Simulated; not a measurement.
Debugging a convergence test of the k-point mesh of ThSiAu, space group P-6m2 (unnamed code's Python interface).

`kconv_thsiau.py`:
```python
'''k-point test for ThSiAu.'''

import dft as az
from tabulate import tabulate


def main() -> None:
    lattice = az.Lattice.of(
        (4.26, 0.0, 0.0),
        (-2.13, 3.689268, 0.0),
        (0.0, 0.0, 4.164),
    )
    sites = [
        ('Th', (0.0, 0.0, 0.0)),
        ('Si', (1 / 3, 2 / 3, 0.5)),
        ('Au', (2 / 3, 1 / 3, 0.5)),
    ]
    structure = az.Crystal(lattice=lattice)
    for symbol, position in sites:
        structure = structure.atom(symbol, position)

    calc = (
        structure.calculation()
        .functional(az.Functional.LDA)
        .basis(41 * az.Ry)
        .occupations('cold', width=0.1)  # the run then minimises F = E - TS
        .pseudopotentials('paw')
        .forces()
        .stress()  # GPa
    )

    row = []
    for value in [(2, 2, 2), (3, 3, 3), (4, 4, 4), (5, 5, 4), (6, 6, 6), (8, 8, 7)]:
        r = calc.kpoints(*value).run(threads=1, pin='off').report
        rows.append((value, r['free_energy_ev'] / len(r['lattice']['sites']), r['n_iterations'], sum(r['stress_gpa'][i][i] for i in range(3)) / 3, max(abs(f) for row in r['forces_ev_ang'] for f in row), r['n_kpoints']))

    print(tabulate(rows, headers=['mesh', 'F/atom (eV)', 'iterations', 'P (GPa)', 'max component (eV/A)', 'k-points'], floatfmt='.4f', tablefmt='github'))

    # the last row is the reference
    for row in rows[:-1]:
        shift = 1000 * (row[1] - rows[-1][1])
        print(f'{row[0]}: {shift:+.2f} meV/atom' + ('  (within 2 meV)' if abs(shift) < 2 else ''))


if __name__ == '__main__':
    main()
```

`python kconv_thsiau.py` gives:
```text
Traceback (most recent call last):
  File "kconv_thsiau.py", line 46, in <module>
    main()
    ~~~~^^
  File "kconv_thsiau.py", line 35, in main
    rows.append((value, r['free_energy_ev'] / len(r['lattice']['sites']), r['n_iterations'], sum(r['stress_gpa'][i][i] for i in range(3)) / 3, max(abs(f) for row in r['forces_ev_ang'] for f in row), r['n_kpoints']))
    ^^^^
NameError: name 'rows' is not defined. Did you mean: 'row'?
```

Why does it end like this?

The fault: a variable's name is misspelt. The change:

```diff
--- before
+++ after
@@ -31,3 +31,3 @@
 
-    row = []
+    rows = []
     for value in [(2, 2, 2), (3, 3, 3), (4, 4, 4), (5, 5, 4), (6, 6, 6), (8, 8, 7)]:
```

After the fix:

Running `python kconv_thsiau.py` prints:
```text
| mesh      |   F/atom (eV) |   iterations |   P (GPa) |   max component (eV/A) |   k-points |
|-----------|---------------|--------------|-----------|------------------------|------------|
| (2, 2, 2) |    -8782.7192 |            7 |   -5.8926 |                 0.0000 |          4 |
| (3, 3, 3) |    -8782.7679 |            6 |   -3.9507 |                 0.0000 |          6 |
| (4, 4, 4) |    -8782.8180 |            6 |   -3.7709 |                 0.0000 |         12 |
| (5, 5, 4) |    -8782.8217 |            7 |   -3.5630 |                 0.0000 |         15 |
| (6, 6, 6) |    -8782.8205 |            7 |   -3.2590 |                 0.0000 |         28 |
| (8, 8, 7) |    -8782.8177 |            7 |   -3.2521 |                 0.0000 |         40 |
(2, 2, 2): +98.54 meV/atom
(3, 3, 3): +49.81 meV/atom
(4, 4, 4): -0.22 meV/atom  (within 2 meV)
(5, 5, 4): -3.94 meV/atom
(6, 6, 6): -2.74 meV/atom
```

Caveats:
- Forces vanish by symmetry here and test nothing.
- Pressure is positive in compression.
- A row within the bound is followed by one outside it, so the series isn't shown to be converged.
- Spin-orbit coupling, which matters for elements this heavy, is left out.
- The starting cell is as deposited in a crystallographic database; the results hold for this polymorph, which needn't be the stable one.
- Shifts are counted from the finest mesh, which is itself no proven limit.
- Wall time of the script: 8 s on 1 thread of AMD EPYC 9R45 96-Core Processor (Zen 5) (shared host), peak memory 0.47 GiB.
